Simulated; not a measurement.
# CH₇OSi₂ radical: single points with varied inputs

Aim: run CH₇OSi₂ radical under a spread of inputs, and see what each costs and gives.

Computed with an electronic-structure code, Gaussian basis. Level: the settings change from run to run.

## Step 1: The molecule

An earlier PBE0-D4 in a triple-zeta def2 set relaxation fixed the geometry.

SMILES `O[SiH2]C[SiH2]`, 11 atoms, charge 0, spin multiplicity 2.

Atoms are counted from 1 here; the program's logs count them from 0.

Bond lengths: O1–Si2 1.650 Å, O1–H5 0.958 Å, Si2–C3 1.866 Å, Si2–H6 1.483 Å, Si2–H7 1.490 Å, C3–Si4 1.877 Å, C3–H8 1.097 Å, C3–H9 1.095 Å, Si4–H10 1.490 Å, Si4–H11 1.489 Å. Angles: Si2–O1–H5 117.9°, O1–Si2–C3 113.1°, O1–Si2–H6 105.0°, O1–Si2–H7 110.7°, C3–Si2–H6 110.0°, C3–Si2–H7 108.1°, H6–Si2–H7 109.9°, Si2–C3–Si4 112.8°, Si2–C3–H8 109.3°, Si2–C3–H9 109.6°, Si4–C3–H8 108.7°, Si4–C3–H9 108.5°, H8–C3–H9 107.8°, C3–Si4–H10 112.5°, C3–Si4–H11 111.3°, H10–Si4–H11 110.0°.

## Step 2: wB97M-V/aug-cc-pVDZ

Options: a grid of angular degree 47, relativity set to none.

Contents of in.yaml:

```yaml
crystal:
  periodic: [false, false, false]
  atoms:
    - {symbol: O, position_ang: [-1.178701, 2.196036, 0.423555]}
    - {symbol: Si, position_ang: [0.109372, 1.169849, 0.327437]}
    - {symbol: C, position_ang: [-0.340955, -0.508743, -0.353180]}
    - {symbol: Si, position_ang: [1.035658, -1.768623, -0.153704]}
    - {symbol: H, position_ang: [-1.551114, 2.526134, -0.394527]}
    - {symbol: H, position_ang: [0.599523, 1.036558, 1.720324]}
    - {symbol: H, position_ang: [1.179337, 1.746663, -0.534183]}
    - {symbol: H, position_ang: [-1.235920, -0.880712, 0.160444]}
    - {symbol: H, position_ang: [-0.578709, -0.420871, -1.418403]}
    - {symbol: H, position_ang: [0.845944, -2.962887, -1.023721]}
    - {symbol: H, position_ang: [1.181066, -2.190404, 1.266556]}
basis:
  gaussian: {orbitals: aug-cc-pVDZ, final_grid: {core_spheres: 20, valence_spheres: 16, degree: 47}}
magnetization: {spin_polarized: true, initial_magnetization: 1}
hamiltonian: {xc: {name: wB97M-V}, pseudopotentials: {relativity: none}}
output: {forces: true}
```

Command:

```bash
$ dft run in.yaml --threads 4 --pin off --events-out ev --progress --plain --max-ram 10444MiB
```

Standard output:

```text
Functional definition: wB97M-V
  name "wB97M-V"
  cite "Mardirossian & Head-Gordon, J. Chem. Phys. 144, 214110 (2016) doi:10.1063/1.4952647"
  cite "Becke, J. Chem. Phys. 107, 8554 (1997) doi:10.1063/1.475007"
  cite "Vydrov & Van Voorhis, J. Chem. Phys. 133, 244103 (2010) doi:10.1063/1.3521275"
  # Of w^i u^j: cxij and so on, Table III.
  parameter omega = 0.3/bohr
  parameter cx = 0.15
  parameter cx01 = 1.007
  parameter cx10 = 0.259
  parameter css00 = 0.443
  parameter css04 = -1.437
  parameter css10 = -4.535
  parameter css20 = -3.390
  parameter css43 = 4.278
  parameter cos00 = 1.000
  parameter cos10 = 1.358
  parameter cos20 = 2.924
  parameter cos21 = -8.812
  parameter cos60 = -1.390
  parameter cos61 = 9.142
  parameter b = 6.0
  parameter c = 0.01
  gx(w, u) = 1 - cx + cx01*u + cx10*w
  gss(w, u) = css00 + css04*u^4 + css10*w + css20*w^2 + css43*w^4*u^3
  gos(w, u) = cos00 + cos10*w + (cos20 + cos21*u)*w^2 + (cos60 + cos61*u)*w^6
  exchange = spin_sum(e_x_unif_sr(omega)*gx(b97_w, b97_u_x)) + cx*exact_x_sr(omega) + exact_x_lr(omega)
  correlation = spin_sum(e_c_pw_mod_same_spin*gss(b97_w, b97_u_same))
      + integral(e_c_pw_mod_opposite_spin*gos(b97_w_opposite, b97_u_opposite)) + vv10(b, c)
1600 factors; integrals over basis functions are off by at most 1.1e-3 eV
680 factors; integrals over basis functions are off by at most 6.1e-6 eV
mean field evaluation 1: about -18943.5975 eV, gradient 4.2e1 eV
mean field evaluation 2: about -18943.8541 eV, gradient 4.2e1 eV
mean field evaluation 4: about -18950.6271 eV, gradient 2.0e0 eV
mean field evaluation 8: about -18950.6816 eV, gradient 8.7e-2 eV
mean field evaluation 16: about -18950.6818 eV, gradient 2.6e-4 eV
mean field -18950.68176899 eV, -696.4247097769 hartree, gradient 2.9e-5 eV, S^2 0.751023; 0 other end points of the search recorded, 0 dependent functions left out
the calculation of the forces begins
reference -18950.68189157 eV, -696.4247142818 hartree; 25, 24 occupied and 138, 139 virtual orbitals, 1600 factors
Total energy: -18950.68189157 eV, -696.4247142818 hartree
Atom 0 at    -1.178701     2.196036     0.423555 Å, force    -1.014962     0.813539     0.211265 eV/Å
Atom 1 at     0.109372     1.169849     0.327437 Å, force     1.071464    -0.683249    -0.021189 eV/Å
Atom 2 at    -0.340955    -0.508743    -0.353180 Å, force    -0.047445     0.016802    -0.013842 eV/Å
Atom 3 at     1.035658    -1.768623    -0.153704 Å, force     0.227287    -0.139038    -0.021131 eV/Å
Atom 4 at    -1.551114     2.526134    -0.394527 Å, force    -0.080841     0.067356    -0.137926 eV/Å
Atom 5 at     0.599523     1.036558     1.720324 Å, force     0.015592    -0.001972     0.080154 eV/Å
Atom 6 at     1.179337     1.746663    -0.534183 Å, force     0.053709     0.040977    -0.045855 eV/Å
Atom 7 at    -1.235920    -0.880712     0.160444 Å, force    -0.154893    -0.062471     0.082981 eV/Å
Atom 8 at    -0.578709    -0.420871    -1.418403 Å, force    -0.056111     0.023028    -0.176867 eV/Å
Atom 9 at     0.845944    -2.962887    -1.023721 Å, force    -0.015337    -0.059555    -0.047365 eV/Å
Atom 10 at     1.181066    -2.190404     1.266556 Å, force     0.001538    -0.015418     0.089775 eV/Å
Dipole moment:    -0.182207     0.000217    -0.333216 e Å
```

Wall time 13 s (4 threads of Arm Neoverse V1, shared host); peak memory 0.89 GiB.

Largest force 1.318 eV/Å, dipole 1.82 D, ⟨S²⟩ 0.751.

## Step 3: PBEsol/x2c-TZVPPall

Set apart from the defaults: atoms shaken by 0.15 Å, density fitting with cc-pVTZ-jkfit, a point charge of 2.00 e beside it, D3(BJ) dispersion.

Contents of in.yaml:

```yaml
crystal:
  periodic: [false, false, false]
  atoms:
    - {symbol: O, position_ang: [-1.040607, 2.072527, 0.276723]}
    - {symbol: Si, position_ang: [0.146674, 1.269670, 0.312071]}
    - {symbol: C, position_ang: [-0.508545, -0.406401, -0.432948]}
    - {symbol: Si, position_ang: [0.800931, -1.435371, -0.138397]}
    - {symbol: H, position_ang: [-1.439143, 2.570561, -0.444152]}
    - {symbol: H, position_ang: [0.379124, 0.996385, 1.824534]}
    - {symbol: H, position_ang: [1.424477, 1.895869, -0.460995]}
    - {symbol: H, position_ang: [-1.247072, -0.872843, 0.179092]}
    - {symbol: H, position_ang: [-0.554356, -0.376716, -1.195443]}
    - {symbol: H, position_ang: [0.905383, -2.931588, -1.068895]}
    - {symbol: H, position_ang: [1.077790, -2.408527, 1.228989]}
basis:
  gaussian: {orbitals: x2c-TZVPPall, fitting: {mean_field: cc-pVTZ-jkfit}, point_charges: [{charge: 2.00, position_ang: [4.126, -0.230, 0.706]}]}
magnetization: {spin_polarized: true, initial_magnetization: 1}
hamiltonian: {xc: {name: PBEsol}, dispersion: d3bj}
```

Same command.

Standard output:

```text
Functional definition: PBEsol
  name "PBEsol"
  cite "Perdew et al., Phys. Rev. Lett. 100, 136406 (2008) doi:10.1103/PhysRevLett.100.136406"
  cite "Perdew, Burke & Ernzerhof, Phys. Rev. Lett. 77, 3865 (1996) doi:10.1103/PhysRevLett.77.3865"
  parent pbesol
  exchange = pbesol_x
  correlation = pbesol_c
610 factors; integrals over basis functions are off by at most 9.9e-1 eV
mean field evaluation 1: about -18914.4829 eV, gradient 6.8e1 eV
mean field evaluation 2: about -18837.3598 eV, gradient 1.3e2 eV
mean field evaluation 4: about -18931.3669 eV, gradient 1.3e1 eV
mean field evaluation 8: about -18932.0531 eV, gradient 9.0e-2 eV
mean field evaluation 16: about -18932.0528 eV, gradient 1.8e-4 eV
mean field -18932.05284582 eV, -695.7401094777 hartree, gradient 2.7e-5 eV, S^2 0.752288; 1 other end points of the search recorded, 0 dependent functions left out
reference -18932.05289112 eV, -695.7401111424 hartree; 25, 24 occupied and 219, 220 virtual orbitals, 610 factors
Total energy: -18932.15931448 eV, -695.7440221288 hartree
Relativity: scalar
```

Wall time 3.4 s (4 threads of Arm Neoverse V1, shared host).

⟨S²⟩ 0.752.

## Step 4: wB97X/aug-cc-pVDZ

Set apart from the defaults: multiplicity 4, a grid of angular degree 23.

Contents of in.yaml:

```yaml
crystal:
  periodic: [false, false, false]
  atoms:
    - {symbol: O, position_ang: [-1.178701, 2.196036, 0.423555]}
    - {symbol: Si, position_ang: [0.109372, 1.169849, 0.327437]}
    - {symbol: C, position_ang: [-0.340955, -0.508743, -0.353180]}
    - {symbol: Si, position_ang: [1.035658, -1.768623, -0.153704]}
    - {symbol: H, position_ang: [-1.551114, 2.526134, -0.394527]}
    - {symbol: H, position_ang: [0.599523, 1.036558, 1.720324]}
    - {symbol: H, position_ang: [1.179337, 1.746663, -0.534183]}
    - {symbol: H, position_ang: [-1.235920, -0.880712, 0.160444]}
    - {symbol: H, position_ang: [-0.578709, -0.420871, -1.418403]}
    - {symbol: H, position_ang: [0.845944, -2.962887, -1.023721]}
    - {symbol: H, position_ang: [1.181066, -2.190404, 1.266556]}
basis:
  gaussian: {orbitals: aug-cc-pVDZ, final_grid: {core_spheres: 8, valence_spheres: 7, degree: 23}}
magnetization: {spin_polarized: true, initial_magnetization: 3}
hamiltonian: {xc: {name: wB97X}}
output: {forces: true}
```

The command is unchanged.

Standard output:

```text
Functional definition: wB97X
  name "wB97X"
  cite "Chai & Head-Gordon, J. Chem. Phys. 128, 084106 (2008) doi:10.1063/1.2834918"
  cite "Becke, J. Chem. Phys. 107, 8554 (1997) doi:10.1063/1.475007"
  parameter omega = 0.3/bohr
  parameter cx = 0.157706
  parameter cx1 = 0.726479
  parameter cx2 = 1.04760
  parameter cx3 = -5.70635
  parameter cx4 = 13.2794
  parameter css1 = -4.33879
  parameter css2 = 18.2308
  parameter css3 = -31.7430
  parameter css4 = 17.2901
  parameter cos1 = 2.37031
  parameter cos2 = -11.3995
  parameter cos3 = 6.58405
  parameter cos4 = -3.78132
  # The coefficients of nought are those of the uniform gas.
  exchange = spin_sum(e_x_unif_sr(omega)*poly(b97_u_x, 1 - cx, cx1, cx2, cx3, cx4)) + cx*exact_x_sr(omega)
      + exact_x_lr(omega)
  correlation = spin_sum(e_c_pw_same_spin*poly(b97_u_same, 1, css1, css2, css3, css4))
      + integral(e_c_pw_opposite_spin*poly(b97_u_opposite, 1, cos1, cos2, cos3, cos4))
1600 factors; integrals over basis functions are off by at most 1.1e-3 eV
680 factors; integrals over basis functions are off by at most 6.1e-6 eV
mean field evaluation 1: about -18935.6234 eV, gradient 4.3e1 eV
mean field evaluation 2: about -18930.0129 eV, gradient 5.9e1 eV
mean field evaluation 4: about -18944.5777 eV, gradient 4.6e0 eV
mean field evaluation 8: about -18944.9967 eV, gradient 7.3e-1 eV
mean field evaluation 16: about -18945.1009 eV, gradient 9.3e-2 eV
mean field evaluation 32: about -18945.1025 eV, gradient 7.7e-4 eV
mean field -18945.10245427 eV, -696.2196737427 hartree, gradient 2.8e-5 eV, S^2 3.765166; 6 other end points of the search recorded, 0 dependent functions left out
the calculation of the forces begins
reference -18945.10244092 eV, -696.2196732522 hartree; 26, 23 occupied and 137, 140 virtual orbitals, 1600 factors
Total energy: -18945.10244092 eV, -696.2196732522 hartree
Atom 0 at    -1.178701     2.196036     0.423555 Å, force    -0.947900     0.331177     2.887885 eV/Å
Atom 1 at     0.109372     1.169849     0.327437 Å, force     2.555839    -0.207808     0.666275 eV/Å
Atom 2 at    -0.340955    -0.508743    -0.353180 Å, force    -0.986808    -1.223772    -0.908427 eV/Å
Atom 3 at     1.035658    -1.768623    -0.153704 Å, force     1.111302    -0.184973     0.289701 eV/Å
Atom 4 at    -1.551114     2.526134    -0.394527 Å, force    -1.006098     0.999234    -2.693062 eV/Å
Atom 5 at     0.599523     1.036558     1.720324 Å, force    -0.153299    -0.054514     0.117109 eV/Å
Atom 6 at     1.179337     1.746663    -0.534183 Å, force     0.037419     0.002122    -0.348104 eV/Å
Atom 7 at    -1.235920    -0.880712     0.160444 Å, force    -0.200417     0.206952     0.042340 eV/Å
Atom 8 at    -0.578709    -0.420871    -1.418403 Å, force    -0.140625     0.194789    -0.027547 eV/Å
Atom 9 at     0.845944    -2.962887    -1.023721 Å, force    -0.240483    -0.095599    -0.163701 eV/Å
Atom 10 at     1.181066    -2.190404     1.266556 Å, force    -0.028929     0.032391     0.137532 eV/Å
Dipole moment:     0.418429    -0.850501     0.251748 e Å
```

Wall time 15 s (4 threads of Arm Neoverse V1, shared host); peak memory 0.82 GiB.

Largest force 3.057 eV/Å, dipole 4.71 D, ⟨S²⟩ 3.765.

## Step 5: B2PLYP/def2-TZVPD

Set apart from the defaults: coordinates scaled by 1.12.

Contents of in.yaml:

```yaml
crystal:
  periodic: [false, false, false]
  atoms:
    - {symbol: O, position_ang: [-1.320145, 2.459560, 0.474382]}
    - {symbol: Si, position_ang: [0.122497, 1.310231, 0.366729]}
    - {symbol: C, position_ang: [-0.381869, -0.569792, -0.395562]}
    - {symbol: Si, position_ang: [1.159937, -1.980858, -0.172148]}
    - {symbol: H, position_ang: [-1.737248, 2.829271, -0.441870]}
    - {symbol: H, position_ang: [0.671465, 1.160945, 1.926763]}
    - {symbol: H, position_ang: [1.320857, 1.956262, -0.598286]}
    - {symbol: H, position_ang: [-1.384230, -0.986397, 0.179697]}
    - {symbol: H, position_ang: [-0.648154, -0.471375, -1.588611]}
    - {symbol: H, position_ang: [0.947457, -3.318433, -1.146567]}
    - {symbol: H, position_ang: [1.322794, -2.453252, 1.418543]}
basis:
  gaussian: {orbitals: def2-TZVPD}
magnetization: {spin_polarized: true, initial_magnetization: 1}
hamiltonian: {xc: {name: B2PLYP}}
output: {forces: true}
```

The command is unchanged.

Standard output:

```text
Functional definition: B2PLYP
  name "B2PLYP"
  cite "Grimme, J. Chem. Phys. 124, 034108 (2006) doi:10.1063/1.2148954"
  cite "Becke, Phys. Rev. A 38, 3098 (1988) doi:10.1103/PhysRevA.38.3098"
  cite "Lee, Yang & Parr, Phys. Rev. B 37, 785 (1988) doi:10.1103/PhysRevB.37.785"
  parameter a = 0.53
  parameter c = 0.27
  exchange = (1 - a)*b88_x + a*exact_x
  correlation = (1 - c)*lyp_c + c*(mp2_os + mp2_ss)
1548 factors; integrals over basis functions are off by at most 9.9e-4 eV
mean field evaluation 1: about -18931.3462 eV, gradient 3.9e1 eV
mean field evaluation 2: about -18931.3727 eV, gradient 3.8e1 eV
mean field evaluation 4: about -18937.2858 eV, gradient 5.0e0 eV
mean field evaluation 8: about -18937.4083 eV, gradient 2.9e-1 eV
mean field evaluation 16: about -18937.4097 eV, gradient 8.0e-4 eV
mean field -18937.40967031 eV, -695.9369691465 hartree, gradient 8.9e-6 eV, S^2 0.752909; 0 other end points of the search recorded, 0 dependent functions left out
12 core orbitals not correlated: weight in the atoms' cores, before any rotation towards them, 1.000 or more for the frozen orbitals, at most 0.000 for the correlated occupied ones
reference -18937.40988274 eV, -695.9369769533 hartree; 13, 12 occupied and 201, 202 virtual orbitals, 1548 factors
second order -21.97245950 eV of doubles, -0.00000000 eV of singles
the calculation of the forces begins
Total energy: -18943.34244681 eV, -696.1549946615 hartree
Atom 0 at    -1.320145     2.459560     0.474382 Å, force     1.068050    -0.747472    -3.086327 eV/Å
Atom 1 at     0.122497     1.310231     0.366729 Å, force    -0.815216     0.458326    -0.177845 eV/Å
Atom 2 at    -0.381869    -0.569792    -0.395562 Å, force    -0.944663    -0.077613    -0.306405 eV/Å
Atom 3 at     1.159937    -1.980858    -0.172148 Å, force    -1.513203    -0.619051     0.492874 eV/Å
Atom 4 at    -1.737248     2.829271    -0.441870 Å, force     1.800507    -1.572285     3.160898 eV/Å
Atom 5 at     0.671465     1.160945     1.926763 Å, force    -0.898979     0.278530    -2.240659 eV/Å
Atom 6 at     1.320857     1.956262    -0.598286 Å, force    -1.724955    -0.878056     1.357485 eV/Å
Atom 7 at    -1.384230    -0.986397     0.179697 Å, force     2.506902     1.060097    -1.443224 eV/Å
Atom 8 at    -0.648154    -0.471375    -1.588611 Å, force     0.688638    -0.244752     3.016560 eV/Å
Atom 9 at     0.947457    -3.318433    -1.146567 Å, force     0.157655     1.748180     1.323820 eV/Å
Atom 10 at     1.322794    -2.453252     1.418543 Å, force    -0.324736     0.594096    -2.097177 eV/Å
Dipole moment:    -0.034889    -0.055292    -0.329345 e Å
```

It took 22 s on 4 threads of Arm Neoverse V1, shared host; peak memory 1.1 GiB.

Largest force 3.963 eV/Å, dipole 1.61 D, ⟨S²⟩ 0.753.

## Step 6: wB97M-V/ANO-RCC-VTZP

Options: atoms shaken by 0.08 Å, a grid of angular degree 23, finite nuclei, high accuracy.

Contents of in.yaml:

```yaml
crystal:
  periodic: [false, false, false]
  atoms:
    - {symbol: O, position_ang: [-1.141969, 2.124998, 0.495484]}
    - {symbol: Si, position_ang: [0.084021, 1.079309, 0.393368]}
    - {symbol: C, position_ang: [-0.456473, -0.572797, -0.321658]}
    - {symbol: Si, position_ang: [1.001440, -1.713427, -0.242419]}
    - {symbol: H, position_ang: [-1.567169, 2.519620, -0.375180]}
    - {symbol: H, position_ang: [0.639180, 1.147172, 1.725658]}
    - {symbol: H, position_ang: [1.319010, 1.875802, -0.488458]}
    - {symbol: H, position_ang: [-1.215500, -0.899643, 0.160882]}
    - {symbol: H, position_ang: [-0.710704, -0.308095, -1.528018]}
    - {symbol: H, position_ang: [0.868156, -3.010537, -0.899510]}
    - {symbol: H, position_ang: [1.262756, -2.143680, 1.365485]}
basis:
  gaussian: {orbitals: ANO-RCC-VTZP, final_grid: {core_spheres: 8, valence_spheres: 7, degree: 23}, nuclear_model: gaussian}
magnetization: {spin_polarized: true, initial_magnetization: 1}
hamiltonian: {xc: {name: wB97M-V}}
accuracy: high
```

Same command.

Standard output:

```text
Functional definition: wB97M-V
  name "wB97M-V"
  cite "Mardirossian & Head-Gordon, J. Chem. Phys. 144, 214110 (2016) doi:10.1063/1.4952647"
  cite "Becke, J. Chem. Phys. 107, 8554 (1997) doi:10.1063/1.475007"
  cite "Vydrov & Van Voorhis, J. Chem. Phys. 133, 244103 (2010) doi:10.1063/1.3521275"
  # Of w^i u^j: cxij and so on, Table III.
  parameter omega = 0.3/bohr
  parameter cx = 0.15
  parameter cx01 = 1.007
  parameter cx10 = 0.259
  parameter css00 = 0.443
  parameter css04 = -1.437
  parameter css10 = -4.535
  parameter css20 = -3.390
  parameter css43 = 4.278
  parameter cos00 = 1.000
  parameter cos10 = 1.358
  parameter cos20 = 2.924
  parameter cos21 = -8.812
  parameter cos60 = -1.390
  parameter cos61 = 9.142
  parameter b = 6.0
  parameter c = 0.01
  gx(w, u) = 1 - cx + cx01*u + cx10*w
  gss(w, u) = css00 + css04*u^4 + css10*w + css20*w^2 + css43*w^4*u^3
  gos(w, u) = cos00 + cos10*w + (cos20 + cos21*u)*w^2 + (cos60 + cos61*u)*w^6
  exchange = spin_sum(e_x_unif_sr(omega)*gx(b97_w, b97_u_x)) + cx*exact_x_sr(omega) + exact_x_lr(omega)
  correlation = spin_sum(e_c_pw_mod_same_spin*gss(b97_w, b97_u_same))
      + integral(e_c_pw_mod_opposite_spin*gos(b97_w_opposite, b97_u_opposite)) + vv10(b, c)
4311 factors; integrals over basis functions are off by at most 3.5e-9 eV
751 factors; integrals over basis functions are off by at most 1.7e-9 eV
mean field evaluation 1: about -18979.0132 eV, gradient 4.2e1 eV
mean field evaluation 2: about -18978.5760 eV, gradient 4.4e1 eV
mean field evaluation 4: about -18985.5958 eV, gradient 2.0e0 eV
mean field evaluation 8: about -18985.7126 eV, gradient 1.2e-1 eV
mean field evaluation 16: about -18985.7129 eV, gradient 3.2e-4 eV
mean field -18985.71287240 eV, -697.7120790823 hartree, gradient 9.1e-8 eV, S^2 0.750998; 0 other end points of the search recorded, 0 dependent functions left out
reference -18985.71288141 eV, -697.7120794135 hartree; 25, 24 occupied and 201, 202 virtual orbitals, 4311 factors
Total energy: -18985.71288141 eV, -697.7120794135 hartree
Relativity: scalar
```

Run time: 96 s. Hardware: 4 threads of Arm Neoverse V1, shared host; peak memory 2.4 GiB.

⟨S²⟩ 0.751.

## Step 7: PBEsol/aug-pcseg-2

Set apart from the defaults: charge -1, multiplicity 1, atoms shaken by 0.08 Å.

Contents of in.yaml:

```yaml
crystal:
  periodic: [false, false, false]
  atoms:
    - {symbol: O, position_ang: [-1.321173, 2.283949, 0.333350]}
    - {symbol: Si, position_ang: [0.138962, 1.195725, 0.288324]}
    - {symbol: C, position_ang: [-0.340589, -0.620801, -0.432368]}
    - {symbol: Si, position_ang: [1.024808, -1.786130, -0.250846]}
    - {symbol: H, position_ang: [-1.654314, 2.606517, -0.274839]}
    - {symbol: H, position_ang: [0.590871, 1.103607, 1.900472]}
    - {symbol: H, position_ang: [1.118974, 1.855607, -0.471413]}
    - {symbol: H, position_ang: [-1.083754, -0.787051, 0.113946]}
    - {symbol: H, position_ang: [-0.583821, -0.453146, -1.589841]}
    - {symbol: H, position_ang: [0.828073, -2.922988, -0.936141]}
    - {symbol: H, position_ang: [1.077622, -2.082207, 1.351786]}
basis:
  gaussian: {orbitals: aug-pcseg-2}
total_charge: -1
hamiltonian: {xc: {name: PBEsol}}
output: {forces: true}
```

Same command.

Standard output:

```text
Functional definition: PBEsol
  name "PBEsol"
  cite "Perdew et al., Phys. Rev. Lett. 100, 136406 (2008) doi:10.1103/PhysRevLett.100.136406"
  cite "Perdew, Burke & Ernzerhof, Phys. Rev. Lett. 77, 3865 (1996) doi:10.1103/PhysRevLett.77.3865"
  parent pbesol
  exchange = pbesol_x
  correlation = pbesol_c
1496 factors; their error is unknown
mean field evaluation 1: about -18888.1608 eV, gradient 7.0e1 eV
mean field evaluation 2: about -18820.0049 eV, gradient 1.5e2 eV
mean field evaluation 4: about -18898.6421 eV, gradient 1.9e1 eV
mean field evaluation 8: about -18899.6227 eV, gradient 2.0e-1 eV
mean field evaluation 16: about -18899.5878 eV, gradient 5.1e-3 eV
mean field evaluation 32: about -18899.3189 eV, gradient 4.3e0 eV
mean field -18899.58778771 eV, -694.5470405975 hartree, gradient 4.1e-5 eV, S^2 0.000000; 2 other end points of the search recorded, 0 dependent functions left out
the calculation of the forces begins
reference -18899.58787784 eV, -694.5470439098 hartree; 25, 25 occupied and 328, 328 virtual orbitals, 1496 factors
Total energy: -18899.58787784 eV, -694.5470439098 hartree
Atom 0 at    -1.321173     2.283949     0.333350 Å, force    11.052210   -10.296655    17.789843 eV/Å
Atom 1 at     0.138962     1.195725     0.288324 Å, force    -2.807641    -1.398723     1.707799 eV/Å
Atom 2 at    -0.340589    -0.620801    -0.432368 Å, force     4.853041     4.573483    -5.695470 eV/Å
Atom 3 at     1.024808    -1.786130    -0.250846 Å, force     3.644189     2.718064     3.216334 eV/Å
Atom 4 at    -1.654314     2.606517    -0.274839 Å, force    -9.085938     8.868977   -17.485453 eV/Å
Atom 5 at     0.590871     1.103607     1.900472 Å, force    -0.581915     0.172455    -1.970381 eV/Å
Atom 6 at     1.118974     1.855607    -0.471413 Å, force     1.396558     0.924588    -0.986272 eV/Å
Atom 7 at    -1.083754    -0.787051     0.113946 Å, force    -7.226200    -1.725010     4.224787 eV/Å
Atom 8 at    -0.583821    -0.453146    -1.589841 Å, force     0.182610    -0.249040     2.167388 eV/Å
Atom 9 at     0.828073    -2.922988    -0.936141 Å, force    -1.082624    -3.472771    -1.780015 eV/Å
Atom 10 at     1.077622    -2.082207     1.351786 Å, force    -0.344292    -0.115368    -1.188560 eV/Å
Dipole moment:    -1.129572     1.104199    -0.185975 e Å
```

Wall time 7 s (4 threads of Arm Neoverse V1, shared host); peak memory 0.72 GiB.

Largest force 23.338 eV/Å.

(Part 1 of 2 ends here.)
